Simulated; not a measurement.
# AsH₂+ (triplet): wave-function methods side by side at scale of all distances = 2.029, cc-pVDZ

Aim: climb from Hartree-Fock through coupled cluster and multireference methods for AsH₂+ (triplet) at one geometry and basis, and see what each rung misses.

Program: an electronic-structure code, Gaussian basis. Level of theory: cc-pVDZ, core rule «outside noble gas», up to 14 orbitals frozen. These are calculated values, not measurements.

To be run: UHF; CCSD(T) on natural orbitals of UHF; CCSD(T) on UHF; BCCD(T) on natural orbitals of UHF; CISD; CCSDT(Q) on natural orbitals of UHF; CCSDT(Q) on UHF; CISDTQ; CASSCF and MRCISD+Q, 4 electrons in 4 orbitals; CASSCF and NEVPT2, 4 electrons in 4 orbitals; CASSCF and MRCISD+Q, 6 electrons in 6 orbitals; CASSCF and NEVPT4(SD), 6 electrons in 6 orbitals; CASSCF and NEVPT2, 6 electrons in 6 orbitals; Full CI.

15 further runs of the same task are left out: 9 that didn't finish, 6 set aside as unsound or not needed.

### Step 1. The geometry

The geometry derives from a PBE0/def2-TZVP stationary point (not a proven minimum). All distances are scaled together. No spin-orbit coupling is included. The filled d shell of As may be among the frozen orbitals whatever the setting's name suggests; the logs give the count.

3 atoms, charge 1, spin multiplicity 3.

Atoms are counted from 1 here; the program's logs count them from 0.

No contacts short enough for the rule that draws bonds.

In the tables R marks a restricted open-shell determinant and U an unrestricted one; 'pair' is the active space of 4 electrons in 4 orbitals; 'valence' is the active space of 6 electrons in 6 orbitals; energies count from the table's Hartree-Fock row.

### Step 2. UHF

in.yaml reads:

```yaml
crystal:
  periodic: [false, false, false]
  atoms:
    - {symbol: As, position_ang: [0.000000, -0.038750, 0.000000]}
    - {symbol: H, position_ang: [0.000000, 1.440178, -2.686418]}
    - {symbol: H, position_ang: [0.000000, 1.440178, 2.686418]}
basis:
  gaussian: {orbitals: cc-pVDZ}
total_charge: 1
magnetization: {spin_polarized: true, initial_magnetization: 2}
hamiltonian: {xc: hf}
output: {orbitals: {seedname: orbitals}}
```

On the command line:

```bash
$ dft run in.yaml --threads 1 --pin off --events-out ev --progress --plain --max-ram 2393MiB
```

The log of the run:

```text
Functional definition: HF
  name "HF"
  cite "Fock, Z. Phys. 61, 126 (1930) doi:10.1007/BF01340294"
  parent pbe
  exchange = exact_x
  correlation = 0
419 factors; integrals over basis functions are off by at most 2.2e-4 eV
mean field evaluation 1: about -60806.5918 eV, gradient 1.0e1 eV
mean field evaluation 2: about -60806.5937 eV, gradient 1.0e1 eV
mean field evaluation 4: about -60808.4372 eV, gradient 2.6e0 eV
mean field evaluation 8: about -60808.2398 eV, gradient 1.8e-1 eV
mean field evaluation 16: about -60812.1460 eV, gradient 1.7e-3 eV
mean field evaluation 32: about -60812.1467 eV, gradient 7.1e-3 eV
mean field evaluation 64: about -60812.6380 eV, gradient 6.6e-3 eV
mean field evaluation 96: about -60807.3910 eV, gradient 1.7e1 eV
mean field evaluation 128: about -60812.5774 eV, gradient 1.9e-1 eV
mean field evaluation 160: about -60812.4779 eV, gradient 4.7e-1 eV
mean field evaluation 192: about -60812.4331 eV, gradient 5.1e-1 eV
mean field evaluation 224: about -60812.5680 eV, gradient 8.6e-1 eV
mean field evaluation 256: about -60812.0642 eV, gradient 2.0e-1 eV
mean field evaluation 288: about -60810.4879 eV, gradient 4.7e-1 eV
mean field evaluation 320: about -60812.0548 eV, gradient 4.6e-1 eV
mean field evaluation 352: about -60812.0631 eV, gradient 2.1e-6 eV
mean field evaluation 384: about -60808.2445 eV, gradient 1.6e-3 eV
mean field -60812.63796266 eV, -2234.8232248411 hartree, gradient 2.1e-6 eV, S^2 2.976020; 10 other end points of the search recorded, 0 dependent functions left out
reference -60812.63796266 eV, -2234.8232248411 hartree; 18, 16 occupied and 19, 21 virtual orbitals, 419 factors
Total energy: -60812.63796266 eV, -2234.8232248411 hartree
```

Wall time 1.5 s (1 thread of Intel Xeon 6975P-C, shared host).

From the report: ⟨S²⟩ of the determinant 2.976 (pure triplet: 2.00). The determinant is far from a pure spin state, so its energy mixes those of several spin states (harmless only where they are near-degenerate, as at dissociation).

### Step 3. CCSD(T) on natural orbitals of UHF

in.yaml: that of step 2 with these lines changed.

```diff
@@ -9,4 +9,4 @@
 total_charge: 1
-magnetization: {spin_polarized: true, initial_magnetization: 2}
-hamiltonian: {xc: hf}
-output: {orbitals: {seedname: orbitals}}
+magnetization: {spin_polarized: false, initial_magnetization: 2}
+correlation: {method: ccsd_t, electrons: outside_noble_gas}
+output: {forces: true}
```

Launched as before.

The log of the run, shortened:

```text
Functional definition: HF
  name "HF"
  cite "Fock, Z. Phys. 61, 126 (1930) doi:10.1007/BF01340294"
  parent pbe
[...]
419 factors; integrals over basis functions are off by at most 2.2e-4 eV
[...]
mean field -60810.57065370 eV, -2234.7472526384 hartree, gradient 3.0e-6 eV, S^2 2.000000; 22 other end points of the search recorded, 0 dependent functions left out
[...]
determinant -60810.57065370 eV, -2234.7472526384 hartree, with singles and doubles -60812.86201244 eV, -2234.8314585187 hartree
determinant -60810.48752831 eV, -2234.7441978366 hartree, with singles and doubles -60812.81363813 eV, -2234.8296807957 hartree
determinant -60810.30908544 eV, -2234.7376401820 hartree, with singles and doubles -60812.67831564 eV, -2234.8247077858 hartree
determinant -60809.83329579 eV, -2234.7201552348 hartree, with singles and doubles -60814.09273169 eV, -2234.8766866172 hartree
[...]
reference -60808.98554220 eV, -2234.6890008651 hartree; 4, 2 occupied and 19, 21 virtual orbitals, 419 factors
second order -3.29012523 eV of doubles, -0.71399115 eV of singles
cycle   1  -5.25583016 eV  change    5.5e-6 eV  update   4.6e-6
[...]
cycle  15  -5.25581202 eV  change    1.8e-8 eV  update   6.9e-8
perturbative correction -0.12512964 eV, -0.0045984293 hartree
WARN: these amplitudes may be one of several solutions (largest doubles amplitude 0.22, level shift 1.73 eV)
[...]
WARN: the results are in doubt because the forces break the atoms' symmetry
Total energy: -60814.36648386 eV, -2234.8867468237 hartree
Atom 0 at     0.000000    -0.038750     0.000000 Å, force    -0.000000     0.262844     0.089279 eV/Å
Atom 1 at     0.000000     1.440178    -2.686418 Å, force    -0.000000    -0.106847     0.217640 eV/Å
Atom 2 at     0.000000     1.440178     2.686418 Å, force     0.000000    -0.155997    -0.306919 eV/Å
Dipole moment:     0.000000     0.026549    -0.053075 e Å
In doubt: the forces break the atoms' symmetry
```

It took 8.5 s on 1 thread of Intel Xeon 6975P-C, shared host.

From the report: correlation -5.3809 eV; T1 0.246; largest double amplitude 0.22. Mind the lines of doubt at the end of the log.

### Step 4. CCSD(T) on UHF

in.yaml: that of step 3 with these lines changed.

```diff
@@ -9,3 +9,3 @@
 total_charge: 1
-magnetization: {spin_polarized: false, initial_magnetization: 2}
+magnetization: {spin_polarized: true, initial_magnetization: 2}
 correlation: {method: ccsd_t, electrons: outside_noble_gas}
```

The command is unchanged.

The log of the run, shortened:

```text
Functional definition: HF
  name "HF"
  cite "Fock, Z. Phys. 61, 126 (1930) doi:10.1007/BF01340294"
  parent pbe
[...]
419 factors; integrals over basis functions are off by at most 2.2e-4 eV
[...]
mean field -60812.63796266 eV, -2234.8232248411 hartree, gradient 2.1e-6 eV, S^2 2.976020; 32 other end points of the search recorded, 0 dependent functions left out
determinant -60812.63796266 eV, -2234.8232248411 hartree, with singles and doubles -60814.30507917 eV, -2234.8844902431 hartree
determinant -60812.43941627 eV, -2234.8159283959 hartree, with singles and doubles -60814.08589983 eV, -2234.8764355507 hartree
determinant -60812.43571119 eV, -2234.8157922367 hartree, with singles and doubles -60814.09599570 eV, -2234.8768065673 hartree
determinant -60812.15115438 eV, -2234.8053349670 hartree, with singles and doubles -60813.87445936 eV, -2234.8686652569 hartree
[...]
14 core orbitals not correlated: weight in the atoms' cores, before any rotation towards them, 1.000 or more for the frozen orbitals, at most 0.000 for the correlated occupied ones
reference -60812.63796266 eV, -2234.8232248411 hartree; 4, 2 occupied and 19, 21 virtual orbitals, 419 factors
second order -1.20349089 eV of doubles, -0.00000000 eV of singles
cycle   1  -1.67839823 eV  change   -2.1e-7 eV  update   7.8e-6
[...]
cycle   2  -1.67840502 eV  change    6.9e-8 eV  update   8.8e-8
perturbative correction -0.02476099 eV, -0.0009099498 hartree
[...]
WARN: the results are in doubt because the forces break the atoms' symmetry
Total energy: -60814.34112867 eV, -2234.8858150377 hartree
Atom 0 at     0.000000    -0.038750     0.000000 Å, force     0.000000     0.239237     0.024516 eV/Å
Atom 1 at     0.000000     1.440178    -2.686418 Å, force    -0.000000    -0.112870     0.224862 eV/Å
Atom 2 at     0.000000     1.440178     2.686418 Å, force    -0.000000    -0.126367    -0.249378 eV/Å
Dipole moment:     0.000000     0.029890    -0.053987 e Å
In doubt: the forces break the atoms' symmetry
```

It took 10 s on 1 thread of Intel Xeon 6975P-C, shared host.

From the report: ⟨S²⟩ of the determinant 2.976 (pure triplet: 2.00); correlation -1.7032 eV; T1 0.023; largest double amplitude 0.09. The determinant is far from a pure spin state, so its energy mixes those of several spin states (harmless only where they are near-degenerate, as at dissociation). The program marks this result as in doubt; its last lines say why.

### Step 5. BCCD(T) on natural orbitals of UHF

in.yaml: that of step 4 with these lines changed.

```diff
@@ -9,4 +9,3 @@
 total_charge: 1
-magnetization: {spin_polarized: true, initial_magnetization: 2}
-correlation: {method: ccsd_t, electrons: outside_noble_gas}
-output: {forces: true}
+magnetization: {spin_polarized: false, initial_magnetization: 2}
+correlation: {method: bccd_t, electrons: outside_noble_gas}
```

Same command.

The log of the run, shortened:

```text
Functional definition: HF
  name "HF"
  cite "Fock, Z. Phys. 61, 126 (1930) doi:10.1007/BF01340294"
  parent pbe
[...]
419 factors; integrals over basis functions are off by at most 2.2e-4 eV
[...]
mean field -60810.57065370 eV, -2234.7472526384 hartree, gradient 3.0e-6 eV, S^2 2.000000; 22 other end points of the search recorded, 0 dependent functions left out
[...]
determinant -60810.57065370 eV, -2234.7472526384 hartree, with singles and doubles -60812.86201244 eV, -2234.8314585187 hartree
determinant -60810.48752831 eV, -2234.7441978366 hartree, with singles and doubles -60812.81363813 eV, -2234.8296807957 hartree
determinant -60810.30908544 eV, -2234.7376401820 hartree, with singles and doubles -60812.67831564 eV, -2234.8247077858 hartree
determinant -60809.83329579 eV, -2234.7201552348 hartree, with singles and doubles -60814.09273169 eV, -2234.8766866172 hartree
[...]
determinant -60808.98554220 eV, -2234.6890008651 hartree, with singles and doubles -60813.99398060 eV, -2234.8730575813 hartree
determinant -60808.98554220 eV, -2234.6890008651 hartree, with singles and doubles -60814.24137788 eV, -2234.8821492638 hartree
the reference fills the natural orbitals of an unrestricted determinant, so it is not stationary
unrestricted determinant -60812.63796266 eV, -2234.8232248411 hartree, S^2 2.9760
14 core orbitals not correlated: weight in the atoms' cores, before any rotation towards them, 1.000 or more for the frozen orbitals, at most 0.000 for the correlated occupied ones
reference -60808.98554220 eV, -2234.6890008651 hartree; 4, 2 occupied and 19, 21 virtual orbitals, 419 factors
second order -3.29012523 eV of doubles, -0.71399115 eV of singles
cycle   1  -5.33563295 eV  change   -8.0e-2 eV  update   1.0e-1
[...]
cycle  37  -5.31926510 eV  change   -5.2e-7 eV  update   5.1e-6
perturbative correction -0.02686943 eV, -0.0009874334 hartree
WARN: these amplitudes may be one of several solutions (largest doubles amplitude 0.09, level shift 1.73 eV)
Total energy: -60814.33167674 eV, -2234.8854676855 hartree
```

Wall time 8.5 s (1 thread of Intel Xeon 6975P-C, shared host).

From the report: correlation -5.3461 eV; largest double amplitude 0.09. The report flags that the cluster equations may have other roots.

### Step 6. CISD

in.yaml: that of step 5 with these lines changed.

```diff
@@ -10,2 +10,2 @@
 magnetization: {spin_polarized: false, initial_magnetization: 2}
-correlation: {method: bccd_t, electrons: outside_noble_gas}
+correlation: {active_space: {ras: {orbitals: [2, 2, 19], electrons: 6, max_holes: 2, max_particles: 2}, fixed_orbitals: true}}
```

The command is unchanged.

The log of the run, shortened:

```text
Functional definition: HF
  name "HF"
  cite "Fock, Z. Phys. 61, 126 (1930) doi:10.1007/BF01340294"
  parent pbe
[...]
419 factors; integrals over basis functions are off by at most 2.2e-4 eV
[...]
mean field -60810.57065370 eV, -2234.7472526384 hartree, gradient 3.0e-6 eV, S^2 2.000000; 19 other end points of the search recorded, 0 dependent functions left out
reference -60810.57065370 eV, -2234.7472526384 hartree; 18, 16 occupied and 19, 21 virtual orbitals, 419 factors
state -60813.54090574 eV, -2234.8564073875 hartree
Total energy: -60813.54090574 eV, -2234.8564073875 hartree
```

Wall time 2.3 s (1 thread of Intel Xeon 6975P-C, shared host).

From the report: 3,762 determinants.

### Step 7. CCSDT(Q) on natural orbitals of UHF

in.yaml: that of step 6 with these lines changed.

```diff
@@ -10,2 +10,2 @@
 magnetization: {spin_polarized: false, initial_magnetization: 2}
-correlation: {active_space: {ras: {orbitals: [2, 2, 19], electrons: 6, max_holes: 2, max_particles: 2}, fixed_orbitals: true}}
+correlation: {method: ccsdt_q, electrons: outside_noble_gas}
```

Launched as before.

The log of the run, shortened:

```text
Functional definition: HF
  name "HF"
  cite "Fock, Z. Phys. 61, 126 (1930) doi:10.1007/BF01340294"
  parent pbe
[...]
659 factors; integrals over basis functions are off by at most 1.1e-7 eV
[...]
mean field -60810.57066686 eV, -2234.7472531220 hartree, gradient 1.2e-6 eV, S^2 2.000000; 21 other end points of the search recorded, 0 dependent functions left out
[...]
determinant -60810.57066686 eV, -2234.7472531220 hartree, with singles and doubles -60812.86203022 eV, -2234.8314591720 hartree
determinant -60810.48754441 eV, -2234.7441984283 hartree, with singles and doubles -60812.81365680 eV, -2234.8296814816 hartree
determinant -60810.30911054 eV, -2234.7376411043 hartree, with singles and doubles -60812.67834294 eV, -2234.8247087890 hartree
determinant -60809.83329683 eV, -2234.7201552732 hartree, with singles and doubles -60814.09272527 eV, -2234.8766863811 hartree
[...]
determinant -60808.98553507 eV, -2234.6890006031 hartree, with singles and doubles -60813.99396465 eV, -2234.8730569952 hartree
determinant -60808.98553507 eV, -2234.6890006031 hartree, with singles and doubles -60814.24138160 eV, -2234.8821494005 hartree
the reference fills the natural orbitals of an unrestricted determinant, so it is not stationary
unrestricted determinant -60812.63797561 eV, -2234.8232253170 hartree, S^2 2.9760
14 core orbitals not correlated: weight in the atoms' cores, before any rotation towards them, 1.000 or more for the frozen orbitals, at most 0.000 for the correlated occupied ones
reference -60808.98553507 eV, -2234.6890006031 hartree; 4, 2 occupied and 19, 21 virtual orbitals, 659 factors
second order -3.29015182 eV of doubles, -0.71399671 eV of singles
cycle   1  -5.25584800 eV  change   -1.5e-6 eV  update   3.8e-2
[...]
cycle  86  -5.39500837 eV  change   -3.0e-8 eV  update   5.0e-7
perturbative correction -0.01578312 eV, -0.0005800191 hartree
WARN: these amplitudes may be one of several solutions (largest doubles amplitude 0.44, level shift 1.73 eV)
Total energy: -60814.39632656 eV, -2234.8878435229 hartree
```

It took 14 s on 1 thread of Intel Xeon 6975P-C, shared host.

From the report: correlation -5.4108 eV; T1 0.131; largest double amplitude 0.44. The report flags that the cluster equations may have other roots.

### Step 8. CCSDT(Q) on UHF

in.yaml: that of step 7 with these lines changed.

```diff
@@ -9,3 +9,3 @@
 total_charge: 1
-magnetization: {spin_polarized: false, initial_magnetization: 2}
+magnetization: {spin_polarized: true, initial_magnetization: 2}
 correlation: {method: ccsdt_q, electrons: outside_noble_gas}
```

The command is unchanged.

The log of the run, shortened:

```text
Functional definition: HF
  name "HF"
  cite "Fock, Z. Phys. 61, 126 (1930) doi:10.1007/BF01340294"
  parent pbe
[...]
659 factors; integrals over basis functions are off by at most 1.1e-7 eV
[...]
mean field -60812.63797561 eV, -2234.8232253170 hartree, gradient 2.7e-6 eV, S^2 2.976021; 33 other end points of the search recorded, 0 dependent functions left out
determinant -60812.63797561 eV, -2234.8232253170 hartree, with singles and doubles -60814.30515344 eV, -2234.8844929722 hartree
determinant -60812.43944035 eV, -2234.8159292810 hartree, with singles and doubles -60814.08603808 eV, -2234.8764406314 hartree
determinant -60812.43573320 eV, -2234.8157930459 hartree, with singles and doubles -60814.09609216 eV, -2234.8768101121 hartree
determinant -60812.15116777 eV, -2234.8053354589 hartree, with singles and doubles -60813.87462865 eV, -2234.8686714781 hartree
[...]
determinant -60812.05888429 eV, -2234.8019441037 hartree, with singles and doubles -60813.83438152 eV, -2234.8671924232 hartree
determinant -60809.92579358 eV, -2234.7235544660 hartree, with singles and doubles -60814.06098622 eV, -2234.8755199927 hartree
determinant -60808.24446164 eV, -2234.6617666566 hartree, with singles and doubles -60812.89165590 eV, -2234.8325478959 hartree
14 core orbitals not correlated: weight in the atoms' cores, before any rotation towards them, 1.000 or more for the frozen orbitals, at most 0.000 for the correlated occupied ones
reference -60812.63797561 eV, -2234.8232253170 hartree; 4, 2 occupied and 19, 21 virtual orbitals, 659 factors
second order -1.20349185 eV of doubles, -0.00000000 eV of singles
cycle   1  -1.52319925 eV  change   -3.2e-1 eV  update   4.9e-2
[...]
cycle  16  -1.74823990 eV  change    7.8e-8 eV  update   1.1e-7
perturbative correction -0.00409150 eV, -0.0001503599 hartree
Total energy: -60814.39030701 eV, -2234.8876223082 hartree
```

It took 22 s on 1 thread of Intel Xeon 6975P-C, shared host.

From the report: ⟨S²⟩ of the determinant 2.976 (pure triplet: 2.00); correlation -1.7523 eV; T1 0.061; largest double amplitude 0.36. The determinant is far from a pure spin state, so its energy mixes those of several spin states (harmless only where they are near-degenerate, as at dissociation).

### Step 9. CISDTQ

in.yaml: that of step 8 with these lines changed.

```diff
@@ -9,3 +9,3 @@
 total_charge: 1
-magnetization: {spin_polarized: true, initial_magnetization: 2}
-correlation: {method: ccsdt_q, electrons: outside_noble_gas}
+magnetization: {spin_polarized: false, initial_magnetization: 2}
+correlation: {active_space: {ras: {orbitals: [2, 2, 19], electrons: 6, max_holes: 4, max_particles: 4}, fixed_orbitals: true}}
```

Launched as before.

The log of the run, shortened:

```text
Functional definition: HF
  name "HF"
  cite "Fock, Z. Phys. 61, 126 (1930) doi:10.1007/BF01340294"
  parent pbe
[...]
419 factors; integrals over basis functions are off by at most 2.2e-4 eV
[...]
mean field -60810.57065370 eV, -2234.7472526384 hartree, gradient 3.0e-6 eV, S^2 2.000000; 19 other end points of the search recorded, 0 dependent functions left out
reference -60810.57065370 eV, -2234.7472526384 hartree; 18, 16 occupied and 19, 21 virtual orbitals, 419 factors
state -60814.41665238 eV, -2234.8885904827 hartree
Total energy: -60814.41665238 eV, -2234.8885904827 hartree
```

It took 3.6 s on 1 thread of Intel Xeon 6975P-C, shared host.

From the report: 217,160 determinants.

### Step 10. CASSCF and MRCISD+Q, 4 electrons in 4 orbitals

in.yaml: that of step 9 with these lines changed.

```diff
@@ -10,2 +10,2 @@
 magnetization: {spin_polarized: false, initial_magnetization: 2}
-correlation: {active_space: {ras: {orbitals: [2, 2, 19], electrons: 6, max_holes: 4, max_particles: 4}, fixed_orbitals: true}}
+correlation: {method: fic_mrcisd_q, electrons: outside_noble_gas, active_space: {window: {electrons: 4, orbitals: 4}}}
```

Same command.

The log of the run, shortened:

```text
Functional definition: HF
  name "HF"
  cite "Fock, Z. Phys. 61, 126 (1930) doi:10.1007/BF01340294"
  parent pbe
[...]
419 factors; integrals over basis functions are off by at most 2.2e-4 eV
[...]
mean field -60810.57065370 eV, -2234.7472526384 hartree, gradient 3.0e-6 eV, S^2 2.000000; 19 other end points of the search recorded, 0 dependent functions left out
reference -60810.57065370 eV, -2234.7472526384 hartree; 18, 16 occupied and 19, 21 virtual orbitals, 419 factors
state -60812.59848635 eV, -2234.8217741138 hartree
contracted CI cycle   1: correlation 0.00000000 eV, 0.0000000000 hartree, residual 8.06e0 eV
contracted CI cycle   2: correlation -1.69186607 eV, -0.0621749314 hartree, residual 1.18e0 eV
contracted CI cycle   3: correlation -1.73846055 eV, -0.0638872468 hartree, residual 3.40e-1 eV
contracted CI cycle   4: correlation -1.74181046 eV, -0.0640103537 hartree, residual 9.91e-2 eV
contracted CI cycle   5: correlation -1.74206936 eV, -0.0640198680 hartree, residual 3.08e-2 eV
contracted CI cycle   6: correlation -1.74211533 eV, -0.0640215574 hartree, residual 1.95e-2 eV
contracted CI cycle   7: correlation -1.74213322 eV, -0.0640222151 hartree, residual 1.10e-2 eV
contracted CI cycle   8: correlation -1.74213904 eV, -0.0640224287 hartree, residual 6.64e-3 eV
contracted CI cycle   9: correlation -1.74214320 eV, -0.0640225816 hartree, residual 7.54e-3 eV
contracted CI cycle  10: correlation -1.74214586 eV, -0.0640226796 hartree, residual 3.72e-3 eV
contracted CI cycle  11: correlation -1.74214633 eV, -0.0640226966 hartree, residual 1.51e-3 eV
contracted CI cycle  12: correlation -1.74214643 eV, -0.0640227003 hartree, residual 7.34e-4 eV
state -60812.59848635 eV, -2234.8217741138 hartree; corrected -60814.43127790 eV, -2234.8891279608 hartree
the orbitals are reached from a further start. From the first start the search ends at -60812.59848248 eV, -2234.8217739715 hartree
Total energy: -60814.43127790 eV, -2234.8891279608 hartree
```

Wall time 3.7 s (1 thread of Intel Xeon 6975P-C, shared host).

From the report: 18 determinants; active occupations 1.32, 1.00, 1.00, 0.68.

[end of part 1 of 2]
